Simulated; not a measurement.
**C₂H₆AlB: single points with varied inputs**

How do the results and run time of C₂H₆AlB respond when the settings are drawn wide?

Program: an electronic-structure code, Gaussian basis. Level of theory: the settings change from run to run. These are calculated values, not measurements.

## (1) The geometry

The structure was relaxed beforehand with PBE0-D4 in a triple-zeta def2 set.

SMILES `C[B]1[CH2][AlH]1`, 10 atoms, charge 0, spin multiplicity 1.

Atoms are counted from 1 here; the program's logs count them from 0.

Bond lengths: C1–B2 1.558 Å, C1–H5 1.094 Å, C1–H6 1.094 Å, C1–H7 1.095 Å, B2–C3 1.467 Å, B2–Al4 1.970 Å, C3–Al4 2.106 Å, C3–H8 1.112 Å, C3–H9 1.092 Å, Al4–H10 1.589 Å. Angles: B2–C1–H5 111.3°, B2–C1–H6 111.3°, B2–C1–H7 112.0°, H5–C1–H6 106.3°, H5–C1–H7 107.9°, H6–C1–H7 107.9°, C1–B2–C3 134.1°, C1–B2–Al4 151.9°, C3–B2–Al4 74.0°, B2–C3–Al4 64.0°, B2–C3–H8 130.4°, B2–C3–H9 124.1°, Al4–C3–H8 66.4°, Al4–C3–H9 171.9°, H8–C3–H9 105.5°, B2–Al4–C3 42.0°, B2–Al4–H10 157.7°, C3–Al4–H10 115.7°.

## (2) wB97M-V/cc-pVTZ

Set apart from the defaults: atoms shaken by 0.08 Å, a grid of angular degree 11, a point charge of -1.00 e beside it.

in.yaml reads:

```yaml
crystal:
  periodic: [false, false, false]
  atoms:
    - {symbol: C, position_ang: [-1.482890, 0.842830, -0.608967]}
    - {symbol: B, position_ang: [0.063893, 0.298286, -0.190709]}
    - {symbol: C, position_ang: [0.417748, -0.968238, 0.766468]}
    - {symbol: Al, position_ang: [1.989677, 0.018687, -0.359800]}
    - {symbol: H, position_ang: [-1.731844, 0.535307, -1.564436]}
    - {symbol: H, position_ang: [-1.447301, 1.836564, 0.030582]}
    - {symbol: H, position_ang: [-2.207662, 0.392073, 0.208246]}
    - {symbol: H, position_ang: [1.494659, -1.171831, 0.756635]}
    - {symbol: H, position_ang: [-0.074681, -1.491264, 1.412512]}
    - {symbol: H, position_ang: [3.423431, -0.328803, -0.402827]}
basis:
  gaussian: {orbitals: cc-pVTZ, final_grid: {core_spheres: 5, valence_spheres: 4, degree: 11}, point_charges: [{charge: -1.00, position_ang: [8.013, -0.881, -0.873]}]}
hamiltonian: {xc: {name: wB97M-V}}
output: {forces: true}
```

The run is started by

```bash
> dft run in.yaml --threads 2 --pin off --events-out ev --progress --plain --max-ram 4352MiB
```

Output, shortened:

```text
Functional definition: wB97M-V
  name "wB97M-V"
  cite "Mardirossian & Head-Gordon, J. Chem. Phys. 144, 214110 (2016) doi:10.1063/1.4952647"
  cite "Becke, J. Chem. Phys. 107, 8554 (1997) doi:10.1063/1.475007"
  cite "Vydrov & Van Voorhis, J. Chem. Phys. 133, 244103 (2010) doi:10.1063/1.3521275"
  # Of w^i u^j: cxij and so on, Table III.
[...]
  gx(w, u) = 1 - cx + cx01*u + cx10*w
  gss(w, u) = css00 + css04*u^4 + css10*w + css20*w^2 + css43*w^4*u^3
  gos(w, u) = cos00 + cos10*w + (cos20 + cos21*u)*w^2 + (cos60 + cos61*u)*w^6
[...]
      + integral(e_c_pw_mod_opposite_spin*gos(b97_w_opposite, b97_u_opposite)) + vv10(b, c)
1173 factors; their error is unknown
306 factors; integrals over basis functions are off by at most 1.5e-5 eV
[...]
mean field -9440.46408534 eV, -346.9306561597 hartree, gradient 5.9e-5 eV, S^2 0.000000; 0 other end points of the search recorded, 0 dependent functions left out
[...]
reference -9440.46414189 eV, -346.9306582381 hartree; 18, 18 occupied and 190, 190 virtual orbitals, 1173 factors
Total energy: -9440.46414189 eV, -346.9306582381 hartree
Atom 0 at    -1.482890     0.842830    -0.608967 Å, force     1.927825     0.112670     7.650457 eV/Å
Atom 1 at     0.063893     0.298286    -0.190709 Å, force    -1.930368    -2.692505     1.104880 eV/Å
Atom 2 at     0.417748    -0.968238     0.766468 Å, force     2.700779     6.959407    -6.517671 eV/Å
Atom 3 at     1.989677     0.018687    -0.359800 Å, force    -1.541324     0.932396    -0.531131 eV/Å
Atom 4 at    -1.731844     0.535307    -1.564436 Å, force    -0.815033     0.750711    -1.954241 eV/Å
Atom 5 at    -1.447301     1.836564     0.030582 Å, force    -0.348710    -0.758804    -2.975229 eV/Å
Atom 6 at    -2.207662     0.392073     0.208246 Å, force     1.099525    -0.120908    -1.950964 eV/Å
Atom 7 at     1.494659    -1.171831     0.756635 Å, force     0.288058    -1.477524     1.413691 eV/Å
Atom 8 at    -0.074681    -1.491264     1.412512 Å, force    -2.794139    -3.288080     3.688669 eV/Å
Atom 9 at     3.423431    -0.328803    -0.402827 Å, force     1.454609    -0.428293     0.069985 eV/Å
Dipole moment:     0.670404    -0.065090    -0.020319 e Å
```

Run time: 9 s. Hardware: 2 threads of Arm Neoverse V1, shared host; peak memory 0.53 GiB.

Largest force 9.910 eV/Å, dipole 3.24 D.

## (3) PBE-QIDH/x2c-TZVPPall

Set apart from the defaults: multiplicity 3, high accuracy.

in.yaml reads:

```yaml
crystal:
  periodic: [false, false, false]
  atoms:
    - {symbol: C, position_ang: [-1.463480, 0.806111, -0.400480]}
    - {symbol: B, position_ang: [-0.052337, 0.188922, -0.167449]}
    - {symbol: C, position_ang: [0.466253, -0.871678, 0.702679]}
    - {symbol: Al, position_ang: [1.879094, 0.077559, -0.537873]}
    - {symbol: H, position_ang: [-1.776177, 0.698559, -1.442988]}
    - {symbol: H, position_ang: [-1.467252, 1.878918, -0.187801]}
    - {symbol: H, position_ang: [-2.226327, 0.336477, 0.228904]}
    - {symbol: H, position_ang: [1.498948, -1.267629, 0.820570]}
    - {symbol: H, position_ang: [-0.148066, -1.448461, 1.396563]}
    - {symbol: H, position_ang: [3.372544, -0.449878, -0.409124]}
basis:
  gaussian: {orbitals: x2c-TZVPPall}
magnetization: {spin_polarized: true, initial_magnetization: 2}
hamiltonian: {xc: {name: PBE-QIDH}}
accuracy: high
output: {forces: true}
```

Launched as before.

Output, shortened:

```text
Functional definition: PBE-QIDH
  name "PBE-QIDH"
  cite "Brémond, Sancho-García, Pérez-Jiménez & Adamo, J. Chem. Phys. 141, 031101 (2014) doi:10.1063/1.4890314"
  cite "Perdew, Burke & Ernzerhof, Phys. Rev. Lett. 77, 3865 (1996) doi:10.1103/PhysRevLett.77.3865"
[...]
3833 factors; integrals over basis functions are off by at most 8.8e-9 eV
[...]
mean field -9439.39635053 eV, -346.8914176294 hartree, gradient 2.1e-8 eV, S^2 2.029092; 4 other end points of the search recorded, 0 dependent functions left out
8 core orbitals not correlated: weight in the atoms' cores, before any rotation towards them, 1.000 or more for the frozen orbitals, at most 0.000 for the correlated occupied ones
reference -9439.39635185 eV, -346.8914176779 hartree; 11, 9 occupied and 200, 202 virtual orbitals, 3833 factors
second order -15.52664080 eV of doubles, -0.00000000 eV of singles
[...]
Relativity: scalar
Atom 0 at    -1.463480     0.806111    -0.400480 Å, force     0.164546     0.235060    -0.261755 eV/Å
Atom 1 at    -0.052337     0.188922    -0.167449 Å, force    -3.213231    -0.740636     1.486336 eV/Å
Atom 2 at     0.466253    -0.871678     0.702679 Å, force     1.451970     0.117084    -0.468577 eV/Å
Atom 3 at     1.879094     0.077559    -0.537873 Å, force     2.043046     0.829424    -1.280739 eV/Å
Atom 4 at    -1.776177     0.698559    -1.442988 Å, force     0.034021    -0.003150     0.171106 eV/Å
Atom 5 at    -1.467252     1.878918    -0.187801 Å, force    -0.010529    -0.173775    -0.010401 eV/Å
Atom 6 at    -2.226327     0.336477     0.228904 Å, force     0.187837     0.022895    -0.067721 eV/Å
Atom 7 at     1.498948    -1.267629     0.820570 Å, force    -0.457796     0.100785     0.017903 eV/Å
Atom 8 at    -0.148066    -1.448461     1.396563 Å, force    -0.245717     0.272655    -0.195132 eV/Å
Atom 9 at     3.372544    -0.449878    -0.409124 Å, force     0.045853    -0.660340     0.608980 eV/Å
Dipole moment:    -0.388890    -0.191957     0.275922 e Å
```

Wall time 2.8 min (2 threads of Arm Neoverse V1, shared host); peak memory 1.7 GiB.

Largest force 3.617 eV/Å, dipole 2.47 D, ⟨S²⟩ 2.029.

## (4) PBE/def2-SVPD

Set apart from the defaults: coordinates scaled by 1.12, a grid of angular degree 23.

in.yaml reads:

```yaml
crystal:
  periodic: [false, false, false]
  atoms:
    - {symbol: C, position_ang: [-1.639098, 0.902844, -0.448538]}
    - {symbol: B, position_ang: [-0.058617, 0.211592, -0.187542]}
    - {symbol: C, position_ang: [0.522204, -0.976279, 0.787001]}
    - {symbol: Al, position_ang: [2.104585, 0.086866, -0.602418]}
    - {symbol: H, position_ang: [-1.989318, 0.782386, -1.616147]}
    - {symbol: H, position_ang: [-1.643322, 2.104388, -0.210338]}
    - {symbol: H, position_ang: [-2.493486, 0.376855, 0.256372]}
    - {symbol: H, position_ang: [1.678822, -1.419745, 0.919038]}
    - {symbol: H, position_ang: [-0.165834, -1.622277, 1.564150]}
    - {symbol: H, position_ang: [3.777249, -0.503864, -0.458219]}
basis:
  gaussian: {orbitals: def2-SVPD, final_grid: {core_spheres: 8, valence_spheres: 7, degree: 23}}
hamiltonian: {xc: {name: PBE}}
output: {forces: true}
```

Launched as before.

Output, shortened:

```text
Functional definition: PBE
  name "PBE"
  cite "Perdew, Burke & Ernzerhof, Phys. Rev. Lett. 77, 3865 (1996) doi:10.1103/PhysRevLett.77.3865"
  parent pbe
[...]
1110 factors; their error is unknown
[...]
mean field -9429.58682750 eV, -346.5309243073 hartree, gradient 7.0e-5 eV, S^2 0.000000; 0 other end points of the search recorded, 0 dependent functions left out
[...]
reference -9429.58687818 eV, -346.5309261696 hartree; 18, 18 occupied and 114, 114 virtual orbitals, 1110 factors
Total energy: -9429.58687818 eV, -346.5309261696 hartree
Atom 0 at    -1.639098     0.902844    -0.448538 Å, force     0.025460     0.188384    -0.183643 eV/Å
Atom 1 at    -0.058617     0.211592    -0.187542 Å, force     0.509747    -1.844177     1.610079 eV/Å
Atom 2 at     0.522204    -0.976279     0.787001 Å, force    -0.441953     0.583956    -0.441491 eV/Å
Atom 3 at     2.104585     0.086866    -0.602418 Å, force    -0.746402    -0.558348     0.709009 eV/Å
Atom 4 at    -1.989318     0.782386    -1.616147 Å, force     0.793892     0.236130     2.583100 eV/Å
Atom 5 at    -1.643322     2.104388    -0.210338 Å, force     0.034552    -2.665434    -0.502432 eV/Å
Atom 6 at    -2.493486     0.376855     0.256372 Å, force     1.967422     1.112664    -1.530540 eV/Å
Atom 7 at     1.678822    -1.419745     0.919038 Å, force    -2.267026     1.085065    -0.461728 eV/Å
Atom 8 at    -0.165834    -1.622277     1.564150 Å, force     1.513529     1.400727    -1.690359 eV/Å
Atom 9 at     3.777249    -0.503864    -0.458219 Å, force    -1.389221     0.461032    -0.091995 eV/Å
Dipole moment:     0.203317     0.061335    -0.107712 e Å
```

Run time: 1.4 s. Hardware: 2 threads of Arm Neoverse V1, shared host.

Largest force 2.730 eV/Å, dipole 1.14 D.

## (5) PBE0-DH/cc-pVDZ

Set apart from the defaults: charge -1, multiplicity 2, atoms shaken by 0.15 Å.

in.yaml reads:

```yaml
crystal:
  periodic: [false, false, false]
  atoms:
    - {symbol: C, position_ang: [-1.724643, 0.956075, -0.310907]}
    - {symbol: B, position_ang: [-0.193700, 0.158959, -0.316944]}
    - {symbol: C, position_ang: [0.467113, -0.701607, 0.767458]}
    - {symbol: Al, position_ang: [2.148648, 0.005323, -0.754377]}
    - {symbol: H, position_ang: [-1.903752, 0.796901, -1.516336]}
    - {symbol: H, position_ang: [-1.293109, 1.907280, -0.460409]}
    - {symbol: H, position_ang: [-1.887092, 0.410805, 0.320888]}
    - {symbol: H, position_ang: [1.637790, -1.068370, 1.024358]}
    - {symbol: H, position_ang: [-0.070727, -1.309789, 1.283352]}
    - {symbol: H, position_ang: [3.446638, -0.360177, -0.306084]}
basis:
  gaussian: {orbitals: cc-pVDZ}
total_charge: -1
magnetization: {spin_polarized: true, initial_magnetization: 1}
hamiltonian: {xc: {name: PBE0-DH}}
output: {forces: true}
```

Same command.

Output, shortened:

```text
Functional definition: PBE0-DH
  name "PBE0-DH"
  cite "Brémond & Adamo, J. Chem. Phys. 135, 024106 (2011) doi:10.1063/1.3604569"
  cite "Perdew, Burke & Ernzerhof, Phys. Rev. Lett. 77, 3865 (1996) doi:10.1103/PhysRevLett.77.3865"
[...]
834 factors; integrals over basis functions are off by at most 1.2e-3 eV
[...]
mean field -9428.47060596 eV, -346.4899039221 hartree, gradient 1.2e-6 eV, S^2 0.759079; 4 other end points of the search recorded, 0 dependent functions left out
8 core orbitals not correlated: weight in the atoms' cores, before any rotation towards them, 1.000 or more for the frozen orbitals, at most 0.000 for the correlated occupied ones
reference -9428.47062710 eV, -346.4899046989 hartree; 11, 10 occupied and 71, 72 virtual orbitals, 834 factors
second order -15.94384386 eV of doubles, -0.00000000 eV of singles
[...]
Total energy: -9430.46360758 eV, -346.5631453807 hartree
Atom 0 at    -1.724643     0.956075    -0.310907 Å, force     7.128682     8.061749   -18.574462 eV/Å
Atom 1 at    -0.193700     0.158959    -0.316944 Å, force     3.411835     0.476448     1.764077 eV/Å
Atom 2 at     0.467113    -0.701607     0.767458 Å, force     4.103657     4.043585    -4.354080 eV/Å
Atom 3 at     2.148648     0.005323    -0.754377 Å, force    -4.947327     0.555351    -2.232102 eV/Å
Atom 4 at    -1.903752     0.796901    -1.516336 Å, force    -0.788302    -0.477979     3.260507 eV/Å
Atom 5 at    -1.293109     1.907280    -0.460409 Å, force    -0.020053     1.686347     1.579257 eV/Å
Atom 6 at    -1.887092     0.410805     0.320888 Å, force    -5.561438   -10.455415    13.818466 eV/Å
Atom 7 at     1.637790    -1.068370     1.024358 Å, force    -2.501251     1.142685    -1.134528 eV/Å
Atom 8 at    -0.070727    -1.309789     1.283352 Å, force    -3.915863    -4.582525     4.108150 eV/Å
Atom 9 at     3.446638    -0.360177    -0.306084 Å, force     3.090059    -0.450246     1.764715 eV/Å
Dipole moment:    -0.639507     0.085821     0.443348 e Å
```

Wall time 18 s (2 threads of Arm Neoverse V1, shared host); peak memory 0.27 GiB.

Largest force 21.467 eV/Å, ⟨S²⟩ 0.759.

## (6) BLYP/aug-cc-pVTZ

Options: a grid of angular degree 47, a point charge of 0.50 e beside it, D4 dispersion, high accuracy.

in.yaml reads:

```yaml
crystal:
  periodic: [false, false, false]
  atoms:
    - {symbol: C, position_ang: [-1.463480, 0.806111, -0.400480]}
    - {symbol: B, position_ang: [-0.052337, 0.188922, -0.167449]}
    - {symbol: C, position_ang: [0.466253, -0.871678, 0.702679]}
    - {symbol: Al, position_ang: [1.879094, 0.077559, -0.537873]}
    - {symbol: H, position_ang: [-1.776177, 0.698559, -1.442988]}
    - {symbol: H, position_ang: [-1.467252, 1.878918, -0.187801]}
    - {symbol: H, position_ang: [-2.226327, 0.336477, 0.228904]}
    - {symbol: H, position_ang: [1.498948, -1.267629, 0.820570]}
    - {symbol: H, position_ang: [-0.148066, -1.448461, 1.396563]}
    - {symbol: H, position_ang: [3.372544, -0.449878, -0.409124]}
basis:
  gaussian: {orbitals: aug-cc-pVTZ, final_grid: {core_spheres: 20, valence_spheres: 16, degree: 47}, point_charges: [{charge: 0.50, position_ang: [5.937, 0.660, 0.783]}]}
hamiltonian: {xc: {name: BLYP}, dispersion: d4}
accuracy: high
output: {forces: true}
```

The command is unchanged.

Output, shortened:

```text
Functional definition: BLYP
  name "BLYP"
  cite "Becke, Phys. Rev. A 38, 3098 (1988) doi:10.1103/PhysRevA.38.3098"
  cite "Lee, Yang & Parr, Phys. Rev. B 37, 785 (1988) doi:10.1103/PhysRevB.37.785"
[...]
4851 factors; integrals over basis functions are off by at most 3.3e-9 eV
[...]
mean field -9443.24451685 eV, -347.0328351331 hartree, gradient 1.7e-8 eV, S^2 0.000000; 0 other end points of the search recorded, 0 dependent functions left out
[...]
reference -9443.24458175 eV, -347.0328375182 hartree; 18, 18 occupied and 308, 308 virtual orbitals, 4851 factors
Total energy: -9443.62021166 eV, -347.0466416630 hartree
Atom 0 at    -1.463480     0.806111    -0.400480 Å, force     0.147228     0.027601    -0.063899 eV/Å
Atom 1 at    -0.052337     0.188922    -0.167449 Å, force    -0.293798     0.028231     0.075140 eV/Å
Atom 2 at     0.466253    -0.871678     0.702679 Å, force     0.085339    -0.142443     0.159207 eV/Å
Atom 3 at     1.879094     0.077559    -0.537873 Å, force     0.063214     0.246383    -0.375450 eV/Å
Atom 4 at    -1.776177     0.698559    -1.442988 Å, force    -0.071253    -0.002598    -0.141217 eV/Å
Atom 5 at    -1.467252     1.878918    -0.187801 Å, force    -0.032401     0.155566     0.023582 eV/Å
Atom 6 at    -2.226327     0.336477     0.228904 Å, force    -0.090195    -0.071781     0.088216 eV/Å
Atom 7 at     1.498948    -1.267629     0.820570 Å, force     0.030557    -0.088690     0.065843 eV/Å
Atom 8 at    -0.148066    -1.448461     1.396563 Å, force    -0.097515    -0.073714     0.069764 eV/Å
Atom 9 at     3.372544    -0.449878    -0.409124 Å, force     0.323995    -0.024948     0.133906 eV/Å
Dipole moment:    -0.111580    -0.019137    -0.076753 e Å
```

Wall time 62 s (2 threads of Arm Neoverse V1, shared host); peak memory 3.1 GiB.

Largest force 0.454 eV/Å, dipole 0.66 D.

## (7) revPBE/def2-mTZVPP

Options: a grid of angular degree 11, D3(BJ) dispersion.

Changes to in.yaml since step 6:

```diff
@@ -14,5 +14,3 @@
 basis:
-  gaussian: {orbitals: aug-cc-pVTZ, final_grid: {core_spheres: 20, valence_spheres: 16, degree: 47}, point_charges: [{charge: 0.50, position_ang: [5.937, 0.660, 0.783]}]}
-hamiltonian: {xc: {name: BLYP}, dispersion: d4}
-accuracy: high
-output: {forces: true}
+  gaussian: {orbitals: def2-mTZVPP, final_grid: {core_spheres: 5, valence_spheres: 4, degree: 11}}
+hamiltonian: {xc: {name: revPBE}, dispersion: d3bj}
```

Launched as before.

Output:

```text
Functional definition: revPBE
  name "revPBE"
  cite "Zhang & Yang, Phys. Rev. Lett. 80, 890 (1998) doi:10.1103/PhysRevLett.80.890"
  cite "Perdew, Burke & Ernzerhof, Phys. Rev. Lett. 77, 3865 (1996) doi:10.1103/PhysRevLett.77.3865"
  parameter kappa = 1.245
  parameter beta = 0.06672455060314922
  exchange = pbe_x(kappa = kappa, mu = beta*pi^2/3)
  correlation = pbe_c(beta = beta)
1121 factors; their error is unknown
mean field evaluation 1: about -9423.5751 eV, gradient 8.2e1 eV
mean field evaluation 2: about -9287.1658 eV, gradient 1.9e2 eV
mean field evaluation 4: about -9439.1254 eV, gradient 2.8e1 eV
mean field evaluation 8: about -9442.2102 eV, gradient 2.1e-1 eV
mean field evaluation 16: about -9442.1499 eV, gradient 2.0e-3 eV
mean field -9442.14989205 eV, -346.9926084137 hartree, gradient 6.7e-5 eV, S^2 0.000000; 0 other end points of the search recorded, 0 dependent functions left out
reference -9442.14995074 eV, -346.9926105707 hartree; 18, 18 occupied and 91, 91 virtual orbitals, 1121 factors
Total energy: -9442.57548570 eV, -347.0082486918 hartree
```

Wall time 0.75 s (2 threads of Arm Neoverse V1, shared host).

## (8) PBE/cc-pVTZ

Options: a point charge of 2.00 e beside it.

Changes to in.yaml since step 7:

```diff
@@ -14,3 +14,4 @@
 basis:
-  gaussian: {orbitals: def2-mTZVPP, final_grid: {core_spheres: 5, valence_spheres: 4, degree: 11}}
-hamiltonian: {xc: {name: revPBE}, dispersion: d3bj}
+  gaussian: {orbitals: cc-pVTZ, point_charges: [{charge: 2.00, position_ang: [8.011, -0.892, -0.053]}]}
+hamiltonian: {xc: {name: PBE}}
+output: {forces: true}
```

The command is unchanged.

Output, shortened:

```text
Functional definition: PBE
  name "PBE"
  cite "Perdew, Burke & Ernzerhof, Phys. Rev. Lett. 77, 3865 (1996) doi:10.1103/PhysRevLett.77.3865"
  parent pbe
[...]
1173 factors; their error is unknown
[...]
mean field -9436.93266570 eV, -346.8008788818 hartree, gradient 2.0e-5 eV, S^2 0.000000; 0 other end points of the search recorded, 0 dependent functions left out
[...]
reference -9436.93271030 eV, -346.8008805207 hartree; 18, 18 occupied and 190, 190 virtual orbitals, 1173 factors
Total energy: -9436.93271030 eV, -346.8008805207 hartree
Atom 0 at    -1.463480     0.806111    -0.400480 Å, force     0.361204    -0.020054    -0.069700 eV/Å
Atom 1 at    -0.052337     0.188922    -0.167449 Å, force    -0.760661     0.201423     0.015909 eV/Å
Atom 2 at     0.466253    -0.871678     0.702679 Å, force     0.298761    -0.038931    -0.003838 eV/Å
Atom 3 at     1.879094     0.077559    -0.537873 Å, force    -0.388122     0.296588    -0.246068 eV/Å
Atom 4 at    -1.776177     0.698559    -1.442988 Å, force    -0.077496    -0.007706    -0.194751 eV/Å
Atom 5 at    -1.467252     1.878918    -0.187801 Å, force    -0.023377     0.207764     0.031558 eV/Å
Atom 6 at    -2.226327     0.336477     0.228904 Å, force    -0.086739    -0.107103     0.120822 eV/Å
Atom 7 at     1.498948    -1.267629     0.820570 Å, force     0.242739    -0.162561     0.082154 eV/Å
Atom 8 at    -0.148066    -1.448461     1.396563 Å, force    -0.143755    -0.111468     0.122662 eV/Å
Atom 9 at     3.372544    -0.449878    -0.409124 Å, force     0.736552    -0.264989     0.151102 eV/Å
Dipole moment:    -0.432558     0.038575     0.015933 e Å
```

Wall time 3.1 s (2 threads of Arm Neoverse V1, shared host).

Largest force 0.797 eV/Å, dipole 2.09 D.

(Continued in part 2 of 2.)
